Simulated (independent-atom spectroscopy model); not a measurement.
# GdAg2: spectra and optical constants from atomic data

Ahead of a measurement on GdAg2, estimate its electron mean free paths, its photoelectron survey, its X-ray refractive index and its attenuation of X-rays.

The numbers are computed with independent-atom spectroscopy model (version 2): independent atoms, textbook formulas over atomic cross sections; no chemical shifts or fine structure; level and line energies, yields and scattering factors come from tables.

### 1 What is given

- formula: GdAg2
- density: 9.455 g/cm³ (from a deposited cell)
- molar mass: 372.99 g/mol
- atoms per volume: 45.8 per nm³

| element | atoms (%) | mass (%) |
| --- | --- | --- |
| Gd | 33.3 | 42.2 |
| Ag | 66.7 | 57.8 |

### 2 Inelastic and elastic paths

Model: electron mean free paths: inelastic by TPP-2M with the stated gap parameter, elastic and transport from Dirac partial-wave cross sections of free atoms, attenuation length as the inelastic path times 1 - 0.738 albedo.

Input values:

```json
{
  "elements": ["Gd", "Ag"],
  "counts": [1, 2],
  "density": 9.455,
  "electron_energy": [142.0, 232.0, 300.0, 1200.0, 1400.0, 3000.0, 8000.0, 10000.0],
  "valence_electrons": 31,
  "tpp_gap_parameter": 0.0
}
```

Units: density in g/cm³, electron_energy in eV, tpp_gap_parameter in eV.

### 3 Photoelectron survey

Model: photoelectron survey: area = atoms x Dirac-Hartree-Slater cross section x dipole angular factor (unpolarised) x TPP-2M path with the stated gap; tabulated elemental binding energies, no chemical shifts, flat transmission; full shells over 14 eV, above 150 eV kinetic energy and 1 percent.

Input values:

```json
{
  "elements": ["Gd", "Ag"],
  "counts": [1, 2],
  "density": 9.455,
  "photon_energy": 2984.3,
  "source_analyser_angle": 60,
  "valence_electrons": 31,
  "tpp_gap_parameter": 0.0
}
```

Units: density in g/cm³, photon_energy in eV, source_analyser_angle in degrees, tpp_gap_parameter in eV.

### 4 X-ray refractive index

Model: refractive index n = 1 - delta + i beta from Henke atomic scattering factors, independent atoms (rough under about 100 eV); 1/e length of the intensity, critical angle sqrt(2 delta) where beta is under 0.3 delta.

Input values:

```json
{
  "elements": ["Gd", "Ag"],
  "counts": [1, 2],
  "density": 9.455,
  "photon_energy": [91.84, 133.0, 183.3, 676.8, 2293.2, 9251.7, 12398.4, 13600.0, 17479.3]
}
```

Units: density in g/cm³, photon_energy in eV.

### 5 Mass attenuation

Model: mass attenuation by the mixture rule over the Elam, Ravel and Sieber tables (photoabsorption, coherent and incoherent scattering); narrow-beam half-value layer.

Input values:

```json
{
  "elements": ["Gd", "Ag"],
  "counts": [1, 2],
  "density": 9.455,
  "photon_energy": [4.53, 5, 5.1, 15, 17.48, 20, 40, 59.54, 166.0, 661.7]
}
```

Units: density in g/cm³, photon_energy in keV.

Before running it: what results should come out? Wanted: free-electron plasmon energy; strongest photoelectron peak.

**Answer**, as computed:

```
                               quantity                 value
              inelastic path at 1200 eV               1.85 nm
               attenuation length there               1.46 nm
           free-electron plasmon energy               25.5 eV
           strongest photoelectron peak     Gd 3d5/2, 1190 eV
                       δ, β at 17479 eV    5.39e-06, 2.22e-07
                 1/e length at 17479 eV               25.4 μm
                   critical angle there                0.188°
half-value layer at 4.530 and 661.7 keV  9.82e-04 and 9.15 mm
```

**Reading.** Three attenuation lengths at 1200 eV make 4.4 nm, the depth that gives 95 % of the signal at normal exit. Above that the inelastic path grows about as energy to the power 0.81. In the survey the strongest is Gd 3d5/2 at 1190 eV; Gd gives 59 % of the summed signal with 33 % of the atoms. From 91.84 to 17479 eV the 1/e length grows by a factor of 1200. Absorption leads at 166.0 keV and Compton scattering from 661.7 keV on. These are estimates from free-atom data; close to edges a real sample differs.
